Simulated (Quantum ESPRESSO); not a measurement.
Si:

```
Si
1.0
    -1.63225    1.68877    1.16667
     1.73080   -1.69330    1.29369
     1.62460    1.68565   -1.17225
Si
1
Cartesian
  0.0000 0.0000 0.0000
```

This isn't the form of Si at room conditions, which is diamond.

Base run:

```yaml
Program: Quantum ESPRESSO 7.5
Functional: PBE
Potentials_or_basis: SSSP 1.3 efficiency PBE
Cutoff: 748 eV
Density_cutoff: 5987 eV
k_mesh: 13 × 13 × 11
Occupations: fermi-dirac, width 0.05 eV
Spin: no spin polarisation
```

Its results: band gap on the k mesh none (metal or under the smearing width); pressure 6.0 GPa.

Question: The run is repeated on the same cell with these changes: functional from PBE to PW91; occupations from fermi-dirac, width 0.05 eV to methfessel-paxton, width 0.05 eV. What comes out?

Answer: Band gap on the k mesh none (metal or under the smearing width); pressure 7.2 GPa.

Caveats: the potentials were made for another functional, which shifts forces and pressure (some runs).

Wall-clock times: PBE single point, 33 s; PW91 single point, 34 s. They ran on one thread of AMD EPYC 7R13 (Zen 3). The times give a sense of scale, and aren't a controlled comparison. The hosts were shared with other jobs, which can slow a run.
